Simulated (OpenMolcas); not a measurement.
# Nb⁴⁺ among point charges: CASSCF and CASPT2 levels and susceptibility

Aim: the splitting of the states of Nb⁴⁺ in the field of 8 point charges, its lowest levels with spin-orbit coupling and its magnetic susceptibility.

The numbers are computed with OpenMolcas 26.06 (state-averaged CASSCF and CASPT2, spin-orbit coupling by RASSI with atomic mean-field integrals), except any that are marked as measured or tabulated.

## (1) What is computed

* Species: Nb⁴⁺ (niobium, Z = 41, 37 electrons)
* Basis: ANO-RCC-VDZP [6s5p3d1f], 43 functions
* Scalar Hamiltonian: DKH2, point nucleus
* Inactive shells: 1s 2s 2p 3s 3p 3d 4s 4p
* Active space: 1 electron in 5 orbitals (4d)
* Some configurations of this space: 4d
* Orbitals: optimised for each spin and parity, averaged over all roots

Outer shells as boxes (Hund's rule):

4d
```
4d [↑ ][  ][  ][  ][  ]
```

The ion sits among 8 point charges of -0.6 e arranged as a cube (Oh), 2.07 Å from the ion.

The work runs as a chain of OpenMolcas steps in one folder; each step below is one input file. Labels, J, g values, rates, χT and fits are worked out afterwards by a script from the matrices that RASSI stores. The input lists half of the charges; inversion (Group=XYZ) makes the rest.

## (2) GATEWAY and SEWARD: basis and integrals

The input, a.inp:

```
&GATEWAY
Coord
1

Nb 0.0 0.0 0.0
Basis=ANO-RCC-VDZP
Group=XYZ
NoMove
AngMom=0.0 0.0 0.0
AMFI
XField
4 Angstrom 0
1.195115 1.195115 1.195115 -0.600000
1.195115 1.195115 -1.195115 -0.600000
1.195115 -1.195115 1.195115 -0.600000
1.195115 -1.195115 -1.195115 -0.600000
&SEWARD
```

Command:

```console
$ OMP_NUM_THREADS=1 MOLCAS_MEM=1689 MOLCAS_PROJECT=a pymolcas a.inp > a.log
```

What it wrote:

```text
Basis set label: NB.ANO-RCC...6S5P3D1F.

      Electronic valence basis set:
      ------------------
      Associated Effective Charge  41.000000 au
      Associated Actual Charge     41.000000 au
      Nuclear Model: Point charge

      Shell  nPrim  nBasis  Cartesian Spherical Contaminant
         s      21       6        X
         p      18       5        X
         d      13       3                 X
         f       6       1                 X
                  Relativistic Douglas-Kroll-Hess integrals:
                    - DKH order of Hamiltonian: 2
                    - DKH order of Properties : 0
                  Atomic mean-field integrals
```

## (3) CASSCF: doublets of even parity, 5 roots

The input, a.inp:

```
&RASSCF
FileOrb=start.orb
Symmetry=1
Spin=2
nActEl=1 0 0
Inactive=9 9
Ras2=5 0
CIRoot=5 5 1
SDav=5
CIMx=300
Iter=120 100
PrWF=0.3
OrbListing=Nothing
MaxOrb=0
>>> COPY $Project.JobIph JOB001
```

start.orb holds the contracted functions of the basis, ordered by shell, or the orbitals of the step before.

What it wrote:

```text
Wave function specifications:
      -----------------------------

      Number of closed shell electrons          36
      Number of electrons in active shells       1
      Max number of holes in RAS1 space          0
      Max nr of electrons in RAS3 space          0
      Number of inactive orbitals               18
      Number of active orbitals                  5
      Number of secondary orbitals              20
      Spin quantum number                      0.5
      State symmetry                             1
Orbital specifications:
      -----------------------

      Symmetry species                           1   2
                                                ag  au
      Frozen orbitals                            0   0
      Inactive orbitals                          9   9
      Active orbitals                            5   0
      RAS1 orbitals                              0   0
      RAS2 orbitals                              5   0
      RAS3 orbitals                              0   0
      Secondary orbitals                         7  13
      Deleted orbitals                           0   0
      Number of basis functions                 21  22
      Number of CSFs                             5
      Number of root(s) required                 5
      Iter CI   SX   CI       RASSCF       Energy    max ROT     max BLB   max BLB  Level Ln srch  Step   QN
          iter iter root      energy       change     param      element    value   shift minimum  type update
 Nr of preliminary CI iterations:   1
      Total energies have been shifted. Add                -3000.00 au
        1   1    5    0  -818.61410617    0.00E+00   2.67E-01*   7  13 2 -2.81E-01*  0.22   0.00    SX    NO
        2   1    4    0  -818.75995823   -1.46E-01*  3.12E-02    8  14 1 -3.59E-02*  0.27   0.00    SX    NO
        3   1    4    0  -818.76219433   -2.24E-03*  4.75E-03    7  10 2  3.69E-03*  0.27   0.00    SX    NO
        4   1    3    0  -818.76223233   -3.80E-05*  4.90E-04    9  15 2  9.57E-04*  0.27   0.00    SX    NO
        5   1    3    0  -818.76223331   -9.82E-07*  1.03E-04    8  14 2  1.38E-04*  0.27   1.20    QN   YES
        6   1    2    0  -818.76223334   -3.03E-08*  4.51E-06    4  13 2 -6.98E-06   0.27   1.00    QN   YES
        7   1    2    0  -818.76223334   -2.32E-11   3.87E-07    9  12 2  5.63E-07   0.27   2.50    QN   YES
      Convergence after  7 iterations
        8   1    2    0  -818.76223334   -6.82E-12   3.87E-07    9  19 2 -8.61E-08   0.27   2.50    QN   YES
      Natural orbitals and occupation numbers for root  1
      sym 1:   0.000000   0.000000   0.000000   0.000000   1.000000
      Natural orbitals and occupation numbers for root  2
      sym 1:   0.000000  -0.000000   1.000000   0.000000   0.000000
      Natural orbitals and occupation numbers for root  3
      sym 1:   1.000000   0.000000   0.000000   0.000000   0.000000
::    RASSCF root number  1 Total energy:  -3818.77166116
::    RASSCF root number  2 Total energy:  -3818.77166116
::    RASSCF root number  3 Total energy:  -3818.75594813
::    RASSCF root number  4 Total energy:  -3818.75594813
::    RASSCF root number  5 Total energy:  -3818.75594813
```

## (4) RASSI: spin-orbit coupling between the states

The input, a.inp:

```
&RASSI
NrOfJobIphs=1 5
1 2 3 4 5
IphNames
JOB001
EJob
SpinOrbit
DIPRint=1.0
SOCoupling=1000.0
Subsets=2
Property=9
'ANGMOM' 1 'ANGMOM' 2 'ANGMOM' 3 'MLTPL  1' 1 'MLTPL  1' 2 'MLTPL  1' 3
'AMFI' 1 'AMFI' 2 'AMFI' 3
SOProperty=3
'ANGMOM' 1 'ANGMOM' 2 'ANGMOM' 3
```

What it wrote:

```text
SPIN-FREE ENERGIES:
  (Shifted by EMIN (a.u.) =      -3818.7716611555)

 SF State       Relative EMIN(au)   Rel lowest level(eV)    D:o, cm**(-1)      L_eff

     1             0.0000000000        0.0000000000              0.0000         2.0
     2             0.0000000000        0.0000000000              0.0000         2.0
     3             0.0157130292        0.4275733078           3448.6113         2.0
     4             0.0157130292        0.4275733078           3448.6113         2.0
     5             0.0157130292        0.4275733078           3448.6113         2.0
     Dipole printing threshold changed to   1.00000000E+00
Eigenvalues of complex Hamiltonian:
   -----------------------------------
  (Shifted by EMIN (a.u.) =      -3818.7716611555)

 SO State       Relative EMIN(au)   Rel lowest level(eV)    D:o, cm**(-1)     J-value

     1            -0.0010928233        0.0000000000              0.0000         1.7
     2            -0.0010928233        0.0000000000              0.0000         1.2
     3            -0.0010928233        0.0000000000              0.0000         1.2
     4            -0.0010928233        0.0000000000              0.0000         1.7
     5             0.0151207307        0.4411932815           3558.4638         1.9
     6             0.0151207307        0.4411932815           3558.4638         1.9
     7             0.0151207307        0.4411932815           3558.4638         1.5
     8             0.0151207307        0.4411932815           3558.4638         1.5
     9             0.0190832730        0.5490195500           4428.1413         2.0
    10             0.0190832730        0.5490195500           4428.1413         2.0
Weights of the five most important spin-orbit-free states for each spin-orbit state.

 SO State  Total energy (au)           Spin-free states, spin, and weights
 -------------------------------------------------------------------------------------------------------
    1        -0.001093       2 0.5  0.9204    5 0.5  0.0443    3 0.5  0.0129    1 0.5  0.0122    4 0.5  0.0102
    2        -0.001093       1 0.5  0.5449    2 0.5  0.3877    3 0.5  0.0418    5 0.5  0.0188    4 0.5  0.0068
    3        -0.001093       1 0.5  0.7208    2 0.5  0.2118    4 0.5  0.0386    3 0.5  0.0186    5 0.5  0.0103
    4        -0.001093       1 0.5  0.5873    2 0.5  0.3453    4 0.5  0.0342    3 0.5  0.0167    5 0.5  0.0165
    5         0.015121       5 0.5  0.6217    4 0.5  0.1558    3 0.5  0.1550    2 0.5  0.0674    1 0.5  0.0000
    6         0.015121       5 0.5  0.6217    4 0.5  0.1557    3 0.5  0.1551    2 0.5  0.0674    1 0.5  0.0000
    7         0.015121       3 0.5  0.4667    4 0.5  0.4659    1 0.5  0.0674    5 0.5  0.0000    2 0.5  0.0000
    8         0.015121       3 0.5  0.4666    4 0.5  0.4660    1 0.5  0.0674    5 0.5  0.0000    2 0.5  0.0000
    9         0.019083       4 0.5  0.3333    5 0.5  0.3333    3 0.5  0.3333    2 0.5  0.0000    1 0.5  0.0000
   10         0.019083       4 0.5  0.3333    5 0.5  0.3333    3 0.5  0.3333    1 0.5  0.0000    2 0.5  0.0000
 -------------------------------------------------------------------------------------------------------
```

These steps: 1.7 s of run time, 1 thread of Arm Neoverse V1, shared host.

Spin-free states, with their symmetry labels:

| state | degeneracy | E (cm-1) | free-ion L (%) |
| --- | --- | --- | --- |
| 2E | 2 | 0 | D (100) |
| 2T2 | 3 | 3449 | D (100) |

With spin-orbit coupling:

| E (cm-1) | Degeneracy | Label | 2S+1 | g |
| --- | --- | --- | --- | --- |
| 0.0 | 4 | Γ8 | 2 |  |
| 3558 | 4 | Γ8 | 2 |  |
| 4428 | 2 | Γ7 | 2 | 2.00 2.00 2.00 |

Principal g values are given for doublets only; a zero marks a field direction without first-order Zeeman splitting.

Powder χT (cm³ K/mol): 0.17 at 2 K, 0.17 at 5 K, 0.17 at 10 K, 0.17 at 20 K, 0.18 at 50 K, 0.19 at 100 K, 0.20 at 150 K, 0.21 at 200 K, 0.23 at 250 K, 0.24 at 300 K.

A ligand-field fit to the states below 45000 cm-1 gives 10Dq = -3449 cm-1, the gap between the two states.

Orbitals of the lowest block (energies include the constant potential of the surroundings):

| shell | space | energy (hartree) | mean occupation | ⟨r²⟩ (bohr²) |
| --- | --- | --- | --- | --- |
| 1s | inactive | -701.7576 | 2.000 | 0.00172 |
| 2s | inactive | -101.3451 | 2.000 | 0.0292 |
| 2p | inactive | -90.3608 | 6.000 | 0.0231 |
| 3s | inactive | -18.5151 | 2.000 | 0.222 |
| 3p | inactive | -14.8148 | 6.000 | 0.228 |
| 3d | inactive | -8.7440 | 10.000 | 0.224 |
| 4s | inactive | -3.1085 | 2.000 | 1.50 |
| 4p | inactive | -1.9943 | 6.000 | 1.80 |
| 4d | RAS2 |  | 1.000 | 3.16 |

## (5) CASPT2: IPEA 0.25, imaginary shift 0.1 (closed shells correlated: 4s 4p)

The input, a.inp:

```
>>> COPY JOB001 $Project.JobIph
&CASPT2
Multistate=5 1 2 3 4 5
NoMult
Frozen=8 6
IPEA=0.25
Imaginary=0.1
MaxIter=60
WThr=0.0 0.3 0.05
PrWF=0.5
NoMix
```

What it wrote:

```text
Orbital specifications:
      -----------------------

      Symmetry species                           1   2
                                                ag  au
      Frozen orbitals                            8   6
      Inactive orbitals                          1   3
      Active orbitals                            5   0
      Secondary orbitals                         7  13
      Deleted orbitals                           0   0
      Number of basis functions                 21  22
Type of calculation                        SS-CASPT2
      Fock operator                              state-specific
      IPEA shift                                 0.25
      Real shift                                 0.00
      Imaginary shift                            0.10
      The input orbitals will be transformed to quasi-canonical
Reference energy:       -3818.7716611555
      E2 (Non-variational):      -0.1499907286
      Shift correction:          -0.0000863641
      E2 (Variational):          -0.1500770927
      Total energy:           -3818.9217382482
      Residual norm:              0.0000000918
      Reference weight:           0.96614
      Contributions to the CASPT2 correlation energy
      Active & Virtual Only:          0.0000000000
      One Inactive Excited:          -0.0322937025
      Two Inactive Excited:          -0.1176970260
Reference energy:       -3818.7716611555
      E2 (Non-variational):      -0.1499412082
      Shift correction:          -0.0000862311
      E2 (Variational):          -0.1500274393
      Total energy:           -3818.9216885948
      Residual norm:              0.0000000957
      Reference weight:           0.96617
      Contributions to the CASPT2 correlation energy
      Active & Virtual Only:          0.0000000000
      One Inactive Excited:          -0.0322428821
      Two Inactive Excited:          -0.1176983261
::    CASPT2 Root  1     Total energy:  -3818.92173825
::    CASPT2 Root  2     Total energy:  -3818.92168859
::    CASPT2 Root  3     Total energy:  -3818.90588534
::    CASPT2 Root  4     Total energy:  -3818.90588534
::    CASPT2 Root  5     Total energy:  -3818.90588596
```

Time for this run: 0.52 s (1 thread of Arm Neoverse V1, shared host).

SS-CASPT2: lowest energy less the reference's lowest, -0.1501 hartree; reference weights 0.966.

States without spin-orbit coupling:

| state | degeneracy | E (cm-1) | free-ion L (%) |
| --- | --- | --- | --- |
| 2E | 2 | 0 | D (100) |
| 2T2 | 3 | 3474 | D (100) |

With spin-orbit coupling:

```csv
E (cm-1),Degeneracy,Label,2S+1,g
0,4,Γ8,2,
3580,4,Γ8,2,
4450,2,Γ7,2,2.00 2.00 2.00
```

Powder χT (cm³ K/mol): 0.17 at 2 K, 0.17 at 5 K, 0.17 at 10 K, 0.17 at 20 K, 0.18 at 50 K, 0.19 at 100 K, 0.20 at 150 K, 0.21 at 200 K, 0.23 at 250 K, 0.24 at 300 K.

A ligand-field fit to the states below 45000 cm-1 gives 10Dq = -3474 cm-1, the gap between the two states.

## (6) The methods side by side

A. CASSCF
B. SS-CASPT2, IPEA 0.25, imaginary shift 0.1 (closed shells correlated: 4s 4p)

| method | ground state | first state of that spin (cm-1) | first gap with spin-orbit (cm-1) | χT at 300 K |
| --- | --- | --- | --- | --- |
| A | 2E | 2T2 3449 | 3558.5 | 0.24 |
| B | 2E | 2T2 3474 | 3580.3 | 0.24 |

## (7) Results

| quantity | value |
| --- | --- |
| method | SS-CASPT2, IPEA 0.25, imaginary shift 0.1 (closed shells correlated: 4s 4p) |
| spin-free ground state | 2E, 2-fold in its orbital part |
| first state of the same spin within the active space | 2T2 at 3470 cm⁻¹ |
| lowest level | 4-fold Γ8 |
| next level | 3580.3 cm⁻¹ |
| χT at 300 K | 0.24 cm³ K/mol |
| effective moment at 300 K | 1.38 μB |

Cost by method:

| method | time of its own steps | time with the reference |
| --- | --- | --- |
| A. CASSCF | 1.7 s | 1.7 s |
| B. SS-CASPT2, IPEA 0.25, imaginary shift 0.1, +4s 4p | 0.52 s | 2.2 s |

Times are of one thread on a shared host.

What this shows: The spin-free ground state (2E) comes to 100 % from free-ion D terms and keeps the highest spin of the shell. χT at 300 K is 0.24, against 0.38 cm³ K/mol for the spin alone, so orbital moment lowers it. A ligand-field fit to the states below 45000 cm-1 gives 10Dq = -3474 cm-1, the gap between the two states. CASPT2 does not keep the components of a term degenerate, and the means are used. An orbital doublet at a regular site is open to a Jahn-Teller distortion, which this geometry leaves out. The field of point charges can differ much from that of real complexes. Point charges carry no covalency, so the field is a model and not that of real ligands.
